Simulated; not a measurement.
# In2Ge2O7: a trial structure relaxed

Where does In2Ge2O7 go from the start given, structure reported for this formula (C2/m, No. 12)?

Program: an electronic-structure code. Level of theory: DFT PBE, scalar-relativistic, plane waves, PAW. These are calculated values, not measurements.

## Step 1: The system as given

It takes space group C2/m (No. 12, monoclinic). The conventional cell has a = 6.590 Å, b = 8.720 Å, c = 4.910 Å, α = 90.00°, β = 102.00°, γ = 90.00°. Around In (site symmetry 2) lie 6 O at 2.12 to 2.20 Å. Ge (site symmetry m) is surrounded by 4 O at 1.68 to 1.72 Å. Around O (site symmetry 2/m) lie 2 Ge at 1.68 Å. Around O (site symmetry m) lie 1 Ge at 1.72 Å and 2 In at 2.18 Å. O (site symmetry 1) has 1 Ge at 1.72 Å and 2 In at 2.12 to 2.20 Å in its first shell of neighbours.

Coordinates:

```xyz
11
Lattice="3.2950 -4.3600 0.0000 3.2950 4.3600 0.0000 -1.0209 0.0000 4.8027" Properties=species:S:1:pos:R:3 pbc="T T T"
In    2.7846    1.6830    2.4013
In    2.7846   -1.6830    2.4013
Ge    4.9672    0.0000    0.4418
Ge    0.6019    0.0000    4.3609
O     0.0000    0.0000    0.0000
O     3.0898    0.0000    3.7557
O     2.4794    0.0000    1.0470
O     4.7134   -1.4126    1.3880
O     0.8558   -1.4126    3.4147
O     0.8558    1.4126    3.4147
O     4.7134    1.4126    1.3880
```

## Step 2: Probe: one point at the start

File input.yaml:

```yaml
crystal:
  lattice:
    - [3.295, -4.36, 0.0]
    - [3.295, 4.36, 0.0]
    - [-1.02085, 0.0, 4.8027]
  atoms:
    - { symbol: In, position: [0.307, 0.693, 0.5] }
    - { symbol: In, position: [0.693, 0.307, 0.5] }
    - { symbol: Ge, position: [0.768, 0.768, 0.092] }
    - { symbol: Ge, position: [0.232, 0.232, 0.908] }
    - { symbol: O, position: [0.0, 0.0, 0.0] }
    - { symbol: O, position: [0.59, 0.59, 0.782] }
    - { symbol: O, position: [0.41, 0.41, 0.218] }
    - { symbol: O, position: [0.922, 0.598, 0.289] }
    - { symbol: O, position: [0.402, 0.078, 0.711] }
    - { symbol: O, position: [0.078, 0.402, 0.711] }
    - { symbol: O, position: [0.598, 0.922, 0.289] }
basis:
  ecutwfc: 420
kpoints:
  mp_grid: { grid: [4, 4, 4] }
hamiltonian:
  xc: pbe
scf:
  occupations: { method: gaussian, width: 0.1 }
  lower_state_search: "off"
output:
  forces: true
  stress: true
  eigenvalues: true
```

Started as:

```
> dft run input.yaml --threads 1 --pin off --max-ram 2560MiB --backend cpu --events-out ev --progress --plain --runs-dir out
```

Standard output:

```text
Warning: RAYON_NUM_THREADS=1 ignored (pool sized by the plan → 1); use --threads N
Engine: dft, x86_64-unknown-linux-gnu
Pseudopotentials: kind: paw
Pseudopotential: In, paw, valence charge 13, recommended cutoff 420 eV (normal), In.paw
Pseudopotential: Ge, paw, valence charge 14, recommended cutoff 420 eV (normal), Ge.paw
Pseudopotential: O, paw, valence charge 6, recommended cutoff 420 eV (normal), O.paw
Functional definition: PBE
  parameter kappa = 0.804
  parameter beta = 0.06672455060314922
  exchange = pbe_x(kappa = kappa, mu = beta*pi^2/3)
  correlation = pbe_c(beta = beta)
Crystal: 11 atoms, lattice volume = 137.993 Å³
Basis set: ecut = 420 eV, 2693 PW (Γ), exchange–correlation on 80×80×72 points (8 copies of the dense FFT grid, shifted against one another)
Bands: 59, of which v1, the nominal top of the filled ones, is band 48 counted from 1 (47 counted from 0)
Symmetry: 4 space group operations
Space group: C2/m (ITA 12), of the structure as read, at distance tolerance 5.2e-5 Å
k-points: 24 of 64
Non-local potential: In, projectors of the file, l = 0: 2, l = 1: 2, l = 2: 2, l = 3: 2
Non-local potential: Ge, projectors of the file, l = 0: 2, l = 1: 2, l = 2: 3, l = 3: 1
Non-local potential: O, projectors of the file, l = 0: 2, l = 1: 2, l = 2: 1
PAW form: soft (Blöchl's): semilocal exchange-correlation on the pseudo side does not see the compensation charge
PAW one-centre angular grid: In, 590 points (default); XC on 64 Gauss nodes
PAW one-centre angular grid: Ge, 590 points (default); XC on 64 Gauss nodes
PAW one-centre angular grid: O, 110 points (default); XC on 64 Gauss nodes
Initial density: superposition of atomic densities (neutral atoms: chi_scale 0, normalization atom), corrected by the library's trained network
Initial wavefunctions: pseudopotential atomic-orbital guess
Functional: x = pbe(κ = 0.804, μ = 0.2195149727645171), c = pbe(β = 0.06672455060314922)
SCF iter   1: F=—  HF=-23757.323540 eV  |F-HF|=—  |Δ(HF+E_count)|=         —  Δρ=1.52e-3  dr2=1.48e-3  ethr=1.77e-3  ⟨swp⟩=5.8  Hψ=5260  notcnv=0  defer=30
preconditioner: auto → Resta (q_TF=auto, 2.568 Å⁻¹)  ε∞=3.5  [insulator: Δε(μ)=2.336 eV  Ē_g=19.415 eV  σ=0.100 eV  W_gap=1.00  n_scr=38 (ndim 8)  ℏωp=31.0 eV  f_vac=0.106  D(μ)=0.00/eV (n_scr^D=0)  ε∞_Penn≈3.5]
SCF iter   2: F=—  HF=-23757.325835 eV  |F-HF|=—  |Δ(HF+E_count)|=   2.29e-3  Δρ=7.94e-4  dr2=2.98e-4  ethr=1.54e-6  ⟨swp⟩=2.0  Hψ=2784  notcnv=0  defer=42
SCF iter   3: F=—  HF=-23757.326294 eV  |F-HF|=—  |Δ(HF+E_count)|=   4.59e-4  Δρ=3.55e-4  dr2=7.56e-5  ethr=3.11e-7  ⟨swp⟩=2.1  Hψ=1848  notcnv=0  defer=15
automatic band count: iteration 3 solves 57 bands in place of 59: the levels show a gap, and the empty bands left out lie too high to hold charge; the band table lists the bands solved (type scf.n_extra_bands for more)
SCF iter   4: F=—  HF=-23757.326485 eV  |F-HF|=—  |Δ(HF+E_count)|=   1.91e-4  Δρ=5.77e-5  dr2=4.33e-6  ethr=7.87e-8  ⟨swp⟩=2.0  Hψ=2192  notcnv=0  defer=15
SCF iter   5: F=—  HF=-23757.326487 eV  |F-HF|=—  |Δ(HF+E_count)|=   2.42e-6  Δρ=2.90e-5  dr2=1.22e-6  ethr=4.51e-9  ⟨swp⟩=2.0  Hψ=2432  notcnv=0  defer=15
SCF iter   6: F=—  HF=-23757.326488 eV  |F-HF|=—  |Δ(HF+E_count)|=   8.41e-7  Δρ=1.87e-5  dr2=4.48e-7  ethr=1.27e-9  ⟨swp⟩=2.0  Hψ=2192  notcnv=0  defer=15
SCF iter   7: F=-23757.326488 eV  HF=-23757.326488 eV  |F-HF|=1.85e-8  |Δ(HF+E_count)|=   5.70e-8  Δρ=3.91e-6  dr2=2.39e-8  ethr=1.04e-10  ⟨swp⟩=8.2  Hψ=6398  notcnv=0
SCF 1 converged in 7 iterations: F = -23757.326488 eV  dr2 = 2.39e-8
SCF converged after 7 iterations
Free energy (F): -23757.326488 eV
Harris-Foulkes:  -23757.326488 eV  (|F-HF|=1.85e-8)
Internal energy: -23757.326488 eV  (E = F + TS)
E sigma→0 (E₀):  -23757.326488 eV
Fermi energy:    8.245838 eV
--- Per-component energies (eV) ---
  E_band       = -380.402991
  E_kinetic    = 1955.491503
  E_local      = -10015.864812  (includes V_loc(G=0)·N_el)
  E_nonlocal   = 1936.541962
  E_hartree    = 4128.011893
  E_xc         = -1094.311116
  E_vxc        = -983.510839  (∫ρ·V_xc dr)
  E_paw        = -13487.232973  (= ΣΔE_a)
  E_vpaw       = -1529.095528  (= ΣTr[D̂ρ^β])
  E_aug_tail   = 0.018239  (compensation charges beyond the density's cutoff)
  E_ewald      = -7179.981185
  E_smearing   = -0.000000  (= −TS)
  E_closure    = 0.000000  (closes the sum)
  Σ components = -23757.326488   (vs F -23757.326488, Δ=0.00e0)
--- Forces (eV/Å), atoms counted from 1 ---
  atom   1  In     0.00000000    -0.00710563     0.00000000
  atom   2  In     0.00000000     0.00710563     0.00000000
  atom   3  Ge    -0.87510198     0.00000000     0.12660433
  atom   4  Ge     0.87510198     0.00000000    -0.12660433
  atom   5  O      0.00000000     0.00000000     0.00000000
  atom   6  O     -0.35176105     0.00000000    -1.43657913
  atom   7  O      0.35176105     0.00000000     1.43657913
  atom   8  O      0.00151219    -1.36279195     0.67371531
  atom   9  O     -0.00151219    -1.36279195    -0.67371531
  atom  10  O     -0.00151219     1.36279195    -0.67371531
  atom  11  O      0.00151219     1.36279195     0.67371531
  max |Σ_I F_I| component: 2.22e-16 eV/Å
--- Stress (GPa, compression-positive) ---
       17.175178       0.000000      -1.054280
        0.000000      14.851623       0.000000
       -1.054279       0.000000      13.890582
  P = ⅓ Tr σ = 15.3058 GPa (153.058 kbar)
--- Band table (eV; the first three rows and the last of 24) ---
  k-point 0: bands = ["-16.3115", "-16.0913", "-16.0839", "-16.0809", "-16.0708", "-16.0603", "-15.7958", "-15.7780", "-15.7651", "-15.7560", "-12.0024", "-10.5123", "-9.8622", "-9.8505", "-9.6744", "-9.6671", "-9.6373", "-5.2171", "-5.1127", "-5.0705", "-5.0283", "-5.0251", "-5.0004", "-4.9856", "-4.9528", "-4.9390", "-4.6415", "-0.5871", "-0.1768", "1.6117", "2.6113", "2.6554", "2.8008", "3.7219", "3.7628", "4.1735", "4.5544", "4.8982", "5.2853", "5.3794", "5.6968", "6.0206", "6.0402", "6.3370", "6.4064", "6.4268", "6.5856", "7.0744", "9.4173", "13.6563", "14.9036", "15.0175", "15.3601", "15.3680", "15.9576", "17.0747", "17.6522"]
  k-point 1: bands = ["-16.3111", "-16.0920", "-16.0849", "-16.0801", "-16.0706", "-16.0627", "-15.7956", "-15.7780", "-15.7647", "-15.7557", "-11.8684", "-10.6165", "-9.9391", "-9.8373", "-9.7924", "-9.6675", "-9.5500", "-5.2273", "-5.1598", "-5.1003", "-5.0698", "-5.0147", "-4.9982", "-4.9787", "-4.9513", "-4.7663", "-4.6258", "-0.8371", "0.4382", "1.6924", "2.2008", "2.4055", "2.9950", "3.4398", "3.6342", "4.2513", "4.3862", "5.0132", "5.0781", "5.6497", "5.7175", "5.9239", "6.1167", "6.1774", "6.4745", "6.5333", "6.7065", "6.9735", "10.4665", "13.7326", "13.9350", "14.7952", "15.6337", "15.7195", "16.2978", "17.1107", "17.2442"]
  k-point 2: bands = ["-16.3107", "-16.0928", "-16.0857", "-16.0796", "-16.0705", "-16.0649", "-15.7954", "-15.7781", "-15.7642", "-15.7554", "-11.6875", "-10.7887", "-10.0369", "-9.7970", "-9.7927", "-9.7131", "-9.5180", "-5.2845", "-5.1503", "-5.0914", "-5.0710", "-5.0199", "-4.9951", "-4.9787", "-4.9503", "-4.6549", "-4.6101", "-1.0351", "1.5611", "1.8280", "1.9597", "2.0176", "2.2403", "3.4565", "3.6345", "4.1205", "4.1452", "4.6818", "5.4726", "5.6770", "5.7271", "6.0002", "6.2164", "6.3173", "6.4525", "6.6996", "6.8461", "6.8488", "11.7242", "12.8166", "13.8829", "14.5555", "15.8608", "16.2841", "16.4562", "16.6348", "17.0073"]
  k-point 23: bands = ["-16.3106", "-16.0938", "-16.0873", "-16.0806", "-16.0696", "-16.0644", "-15.7949", "-15.7785", "-15.7644", "-15.7550", "-11.7024", "-10.6724", "-9.9839", "-9.8840", "-9.7591", "-9.6307", "-9.6184", "-5.1950", "-5.1868", "-5.1828", "-5.1546", "-5.0747", "-4.9576", "-4.9557", "-4.8869", "-4.8419", "-4.8348", "-0.6812", "1.1065", "1.1113", "1.5428", "3.4610", "3.5274", "3.5869", "3.9237", "4.3957", "4.6439", "4.6817", "5.0222", "5.0688", "5.5851", "5.8812", "6.0562", "6.0828", "6.1670", "6.4765", "6.7145", "6.8382", "11.9587", "12.5176", "13.5913", "15.4978", "15.4996", "15.5270", "16.0131", "16.0266", "17.1980"]
```

Wall time 11 s (1 thread of Intel Xeon Platinum 8259CL at 2.50GHz (Skylake/Cascade Lake), shared host); peak memory 0.54 GiB.

The probe gives pressure 15.3 GPa, largest force 1.52 eV/Å, gap on this mesh 2.34 eV. Stress or forces are large, so a loose relaxation on a coarse mesh comes first.

[end of part 1 of 3]
